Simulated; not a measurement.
# TiO2: stress in a strained cell, part 2 of 2

TiO2 is deformed so: equal xx and yy strain of -3 %. What stress and forces result, by LAPW, PAW and all-electron datasets made for the crystal?

DFT LDA; a database cell (COD). «Crystal datasets» are all-electron PAW datasets made for this crystal. Earlier steps stand in the parts before.

## 5. Datasets made for this crystal

The input, input.yaml:

```yaml
crystal:
  lattice:
    - [4.45618, 0.0, 0.0]
    - [0.0, 4.45618, 0.0]
    - [0.0, 0.0, 2.959]
  atoms:
    - { symbol: Ti, position: [0.0, 0.0, 0.0] }
    - { symbol: Ti, position: [0.5, 0.5, 0.5] }
    - { symbol: O, position: [0.306, 0.306, 0.0] }
    - { symbol: O, position: [0.194, 0.806, 0.5] }
    - { symbol: O, position: [0.694, 0.694, 0.0] }
    - { symbol: O, position: [0.806, 0.194, 0.5] }
kpoints:
  mp_grid: { grid: [7, 7, 10] }
scf:
  occupations: { method: fermi_dirac, width: 0.05 }
hamiltonian:
  xc: lda
  pseudopotentials: { kind: all_electron, datasets: crystal }
output:
  forces: true
  stress: true
  eigenvalues: true
  efg: { contact_densities: true }
```

On the command line:

```bash
> dft run input.yaml --threads 2 --pin off --max-ram 8192MiB --backend cpu --events-out ev --progress --plain --runs-dir out
```

Log:

```text
hamiltonian.pseudopotentials.datasets: crystal makes datasets for this crystal and solves the spheres of its atoms anew in each pass: cutoff 480.0 eV, the density's 1920.0 eV; for an error of 0.50 meV an atom under PBE, 3.0 meV for the cell; an energy difference from a run of another recipe may be off by several times the error for the cell, under r2SCAN by more, where some 0.1 meV an atom stays at smaller errors; O in spheres of 0.894 Å, 6 of its electrons in bands; Ti in spheres of 1.021 Å, 12 of its electrons in bands
Engine: dft
Pseudopotentials: kind: all_electron
Pseudopotential: Ti, paw, valence charge 12, recommended cutoff 480 eV (normal), Koelling and Harmon's equation, gaussian nucleus
Pseudopotential: O, paw, valence charge 6, recommended cutoff 480 eV (normal), Koelling and Harmon's equation, gaussian nucleus
Functional definition: SPW92
  exchange = slater_x
  correlation = pw_c
Crystal: 6 atoms, lattice volume = 58.758 Å³
Basis set: ecut = 480 eV, 1427 PW (Γ)
Bands: 30, of which v1, the nominal top of the filled ones, is band 24 counted from 1 (23 counted from 0)
Symmetry: 16 space group operations
Space group: P42/mnm (ITA 136), of the structure as read, at distance tolerance 3.9e-5 Å
k-points: 60 of 490
Non-local potential: Ti, projectors of the file, l = 0: 2, l = 1: 3, l = 2: 2
Non-local potential: O, projectors of the file, l = 0: 1, l = 1: 2
PAW form: soft (Blöchl's): semilocal exchange-correlation on the pseudo side does not see the compensation charge
PAW one-centre angular grid: Ti, 590 points (default); XC on its mesh's 1853 points in the sphere
PAW one-centre angular grid: O, 110 points (default); XC on its mesh's 1907 points in the sphere
Initial density: superposition of atomic densities (neutral atoms: chi_scale 0, normalization atom)
Initial wavefunctions: pseudopotential atomic-orbital guess
Functional: x = slater, c = lda
iter 1 solved again at ethr=7.58e-2 eV; its pass at ethr=1.00e-1 eV (dr2=3.64e1 eV) is discarded
SCF iter   1: F=—  HF=-54530.700023 eV  |F-HF|=—  |Δ(HF+E_count)|=         —  Δρ=2.54e-1  dr2=3.62e1  ethr=7.58e-2  ⟨swp⟩=2.0  Hψ=8553  notcnv=0
preconditioner: auto → Resta (q_TF=auto, 2.638 Å⁻¹)  ε∞=3.8  [insulator: Δε(μ)=6.105 eV  Ē_g=19.108 eV  σ=0.050 eV  W_gap=1.00  n_scr=18 (ndim 8)  ℏωp=32.1 eV  f_vac=0.000  D(μ)=0.00/eV (n_scr^D=0)  ε∞_Penn≈3.8]
SCF iter   2: F=—  HF=-54522.539138 eV  |F-HF|=—  |Δ(HF+E_count)|=    8.16e0  Δρ=1.10e-1  dr2=3.76e0  ethr=7.54e-2  ⟨swp⟩=4.0  Hψ=5007  notcnv=0
SCF iter   3: F=—  HF=-54521.944310 eV  |F-HF|=—  |Δ(HF+E_count)|=   5.95e-1  Δρ=3.46e-2  dr2=5.12e-1  ethr=7.84e-3  ⟨swp⟩=3.3  Hψ=4338  notcnv=0
SCF iter   4: F=—  HF=-54521.931754 eV  |F-HF|=—  |Δ(HF+E_count)|=   1.26e-2  Δρ=3.42e-2  dr2=6.72e-1  ethr=1.07e-3  ⟨swp⟩=4.0  Hψ=4900  notcnv=0
SCF iter   5: F=—  HF=-54521.843187 eV  |F-HF|=—  |Δ(HF+E_count)|=   8.86e-2  Δρ=1.73e-2  dr2=1.84e-1  ethr=1.07e-3  ⟨swp⟩=2.0  Hψ=4164  notcnv=0
iter 6 solved again at ethr=2.02e-5 eV; its pass at ethr=3.83e-4 eV (dr2=9.70e-3 eV) is discarded
SCF iter   6: F=—  HF=-54521.822461 eV  |F-HF|=—  |Δ(HF+E_count)|=   2.07e-2  Δρ=4.02e-3  dr2=9.60e-3  ethr=2.02e-5  ⟨swp⟩=2.0  Hψ=7651  notcnv=0
SCF iter   7: F=—  HF=-54521.820728 eV  |F-HF|=—  |Δ(HF+E_count)|=   1.73e-3  Δρ=5.91e-4  dr2=1.91e-4  ethr=2.00e-5  ⟨swp⟩=3.0  Hψ=3476  notcnv=0
SCF iter   8: F=—  HF=-54521.820741 eV  |F-HF|=—  |Δ(HF+E_count)|=   1.28e-5  Δρ=2.37e-4  dr2=3.38e-5  ethr=3.98e-7  ⟨swp⟩=3.5  Hψ=4279  notcnv=0
SCF iter   9: F=—  HF=-54521.820738 eV  |F-HF|=—  |Δ(HF+E_count)|=   2.59e-6  Δρ=5.92e-5  dr2=2.06e-6  ethr=7.04e-8  ⟨swp⟩=3.3  Hψ=3543  notcnv=0
SCF iter  10: F=—  HF=-54521.820738 eV  |F-HF|=—  |Δ(HF+E_count)|=   1.07e-8  Δρ=3.75e-5  dr2=7.80e-7  ethr=4.30e-9  ⟨swp⟩=2.9  Hψ=3401  notcnv=0
SCF iter  11: F=-54521.820738 eV  HF=-54521.820738 eV  |F-HF|=6.02e-9  |Δ(HF+E_count)|=   9.51e-8  Δρ=4.25e-6  dr2=8.40e-9  ethr=1.63e-9  ⟨swp⟩=3.5  Hψ=3742  notcnv=0
SCF 1 converged in 11 iterations: F = -54521.820738 eV  dr2 = 8.40e-9
  Residual-converged pass: ⟨swp⟩=4.2  Hψ=5207  notcnv=0  max |occ|·‖R‖ = 6.6e-6 eV (tolerance 6.7e-6 eV)  dr2=1.01e-8  dr2_onsite=4.38e-9  max |Δocc| = 6.3e-13
SCF converged after 11 iterations
Free energy (F): -54521.820738 eV
Harris-Foulkes:  -54521.820738 eV  (|F-HF|=6.02e-9)
Internal energy: -54521.820738 eV  (E = F + TS)
E sigma→0 (E₀):  -54521.820738 eV
Past the cutoff: the bands carry plane waves up to 1.75 times it, of which those up to 1.5 times it add -0.000172 eV an atom, each by itself; the spheres take 0.000146 eV an atom off the energy for waves past 1.75 times it
By the cutoff:   a pressure is off by up to 0.007 GPa (1.2 times the spheres' own share and the shells' term, over an atom's volume, and 0.004 GPa: a bound that held against runs at twice the plane waves)
Past the cutoffs: a stress includes 0.0022 GPa for waves and charges beyond them, in addition to the slope of what the spheres take
In the spheres:  the bands' charges fall short by 4.9e-7 e at most (sound up to 1e-3)
Fermi energy:    10.976011 eV
--- Per-component energies (eV) ---
  The terms above E_closure are by the made datasets' own strengths, without shells solved beside the bands.
--- Forces (eV/Å), atoms counted from 1 ---
  atom   1  Ti     0.00000000    -0.00000000     0.00000000
  atom   2  Ti    -0.00000000     0.00000000     0.00000000
  atom   3  O     -0.25580515    -0.25580515     0.00000000
  atom   4  O      0.25580515    -0.25580515     0.00000000
  atom   5  O      0.25580515     0.25580515     0.00000000
  atom   6  O     -0.25580515     0.25580515     0.00000000
  max |Σ_I F_I| component: 5.55e-17 eV/Å
--- Stress (GPa, compression-positive) ---
        9.310262       0.000000       0.000000
        0.000000       9.310262       0.000000
        0.000000       0.000000       1.548755
  P = ⅓ Tr σ = 6.7231 GPa (67.231 kbar)
--- PAW observables at the nuclei: V_zz in 10²¹ V/m², potentials from the cell's mean, atoms counted from 1 ---
  atom   1  Ti V_zz =    +2.151229   η = 0.8973   by run symmetry: allowed
            electrostatic potential = -2524.971411 V   contact ρ = 56473.762519 e/Å³
  atom   2  Ti V_zz =    +2.151229   η = 0.8973   by run symmetry: allowed
            electrostatic potential = -2524.971411 V   contact ρ = 56473.762519 e/Å³
  atom   3  O  V_zz =    -1.573793   η = 0.8566   by run symmetry: allowed
            electrostatic potential = -623.253724 V   contact ρ = 2125.625068 e/Å³
  atom   4  O  V_zz =    -1.573793   η = 0.8566   by run symmetry: allowed
            electrostatic potential = -623.253724 V   contact ρ = 2125.625068 e/Å³
  atom   5  O  V_zz =    -1.573793   η = 0.8566   by run symmetry: allowed
            electrostatic potential = -623.253724 V   contact ρ = 2125.625068 e/Å³
  atom   6  O  V_zz =    -1.573793   η = 0.8566   by run symmetry: allowed
            electrostatic potential = -623.253724 V   contact ρ = 2125.625068 e/Å³
--- Band table (eV; the first three rows and the last of 60) ---
  k-point 0: bands = ["-46.0634", "-46.0366", "-22.7776", "-22.7776", "-22.5577", "-22.5577", "-22.5388", "-22.4869", "-8.2375", "-6.9217", "-5.9236", "-5.9236", "3.8923", "4.2605", "4.5827", "5.8289", "5.8289", "7.4134", "7.4134", "7.7884", "9.2553", "9.6174", "9.6174", "10.0470", "11.9849", "12.3958", "12.4704"]
  k-point 1: bands = ["-46.0584", "-46.0329", "-22.7644", "-22.7644", "-22.5885", "-22.5561", "-22.5561", "-22.5400", "-8.1178", "-6.8507", "-5.9871", "-5.9871", "4.0432", "4.3772", "4.7018", "5.7497", "5.7497", "7.4848", "7.6052", "7.6052", "8.8196", "9.3944", "9.3944", "9.9702", "12.2566", "12.4103", "12.4854"]
  k-point 2: bands = ["-46.0451", "-46.0233", "-22.7287", "-22.7287", "-22.7162", "-22.6770", "-22.5529", "-22.5529", "-7.7913", "-6.6758", "-6.1519", "-6.1519", "4.4563", "4.6866", "5.0540", "5.6587", "5.6587", "6.8024", "7.9231", "7.9852", "7.9852", "8.8596", "8.8596", "9.6687", "12.3398", "12.6394", "12.7434"]
  k-point 59: bands = ["-46.0040", "-46.0040", "-23.0309", "-23.0279", "-22.6122", "-22.6083", "-22.5731", "-22.5726", "-6.7882", "-6.6918", "-6.4151", "-6.3149", "4.6984", "4.8585", "5.2407", "5.3423", "6.2313", "6.3692", "7.3962", "7.4073", "8.5269", "8.5948", "9.2959", "9.3473", "12.5009", "12.7518", "13.2084"]
```

Wall time 17 s (2 threads of Arm Neoverse V1, shared host); peak memory 0.86 GiB.

Result: pressure 6.72 GPa; gap on the k mesh 1.94 eV; largest force 0.362 eV/Å; Vzz Ti1 2.15 (η = 0.90), O3 -1.57 (η = 0.86) (10²¹ V/m²).

## 6. Stress and forces compared

Stress (GPa, compression positive):

```csv
method,xx,yy,zz,yz,xz,xy
LAPW,9.31,9.31,1.54,0.00,0.00,0.00
PAW,9.08,9.08,1.22,0.00,0.00,0.00
crystal datasets,9.31,9.31,1.55,0.00,0.00,0.00
```

Forces (eV/Å):

```csv
atom,LAPW x,LAPW y,LAPW z,PAW x,PAW y,PAW z,crystal datasets x,crystal datasets y,crystal datasets z
Ti1,0.000,0.000,0.000,0.000,0.000,0.000,0.000,0.000,0.000
Ti2,0.000,0.000,0.000,0.000,0.000,0.000,0.000,0.000,0.000
O3,-0.256,-0.256,0.000,-0.252,-0.252,0.000,-0.256,-0.256,0.000
O4,0.256,-0.256,0.000,0.252,-0.252,0.000,0.256,-0.256,0.000
O5,0.256,0.256,0.000,0.252,0.252,0.000,0.256,0.256,0.000
O6,-0.256,0.256,0.000,-0.252,0.252,0.000,-0.256,0.256,0.000
```

| method | pressure (GPa) | gap on the k mesh (eV) | largest force (eV/Å) | Vzz Ti1 (10²¹ V/m²) | Vzz O3 (10²¹ V/m²) | SCF cycles, all passes |
| --- | --- | --- | --- | --- | --- | --- |
| LAPW | 6.72 | 1.94 | 0.362 | – | – | 11 |
| PAW | 6.46 | 1.94 | 0.356 | 2.20 | -1.67 | 7 |
| crystal datasets | 6.72 | 1.94 | 0.362 | 2.15 | -1.57 | 11 |

## 7. Summary of results

The summary covers parts 1 to 2.

| quantity | value |
| --- | --- |
| pressure | LAPW 6.72, PAW 6.46, crystal datasets 6.72 GPa |
| largest shear or deviatoric stress (LAPW) | 5.17 GPa |

**Reading.** The largest part of the stress beyond the pressure is 5.17 GPa in size, in the zz component; the atoms are carried along and not relaxed. No run of the undeformed cell stands beside it, so the pressure holds what the given cell had before the change. PAW: stress within 0.33 GPa of LAPW, forces within 4 meV/Å. Crystal datasets: stress within 0.01 GPa of LAPW, forces within 1 meV/Å.
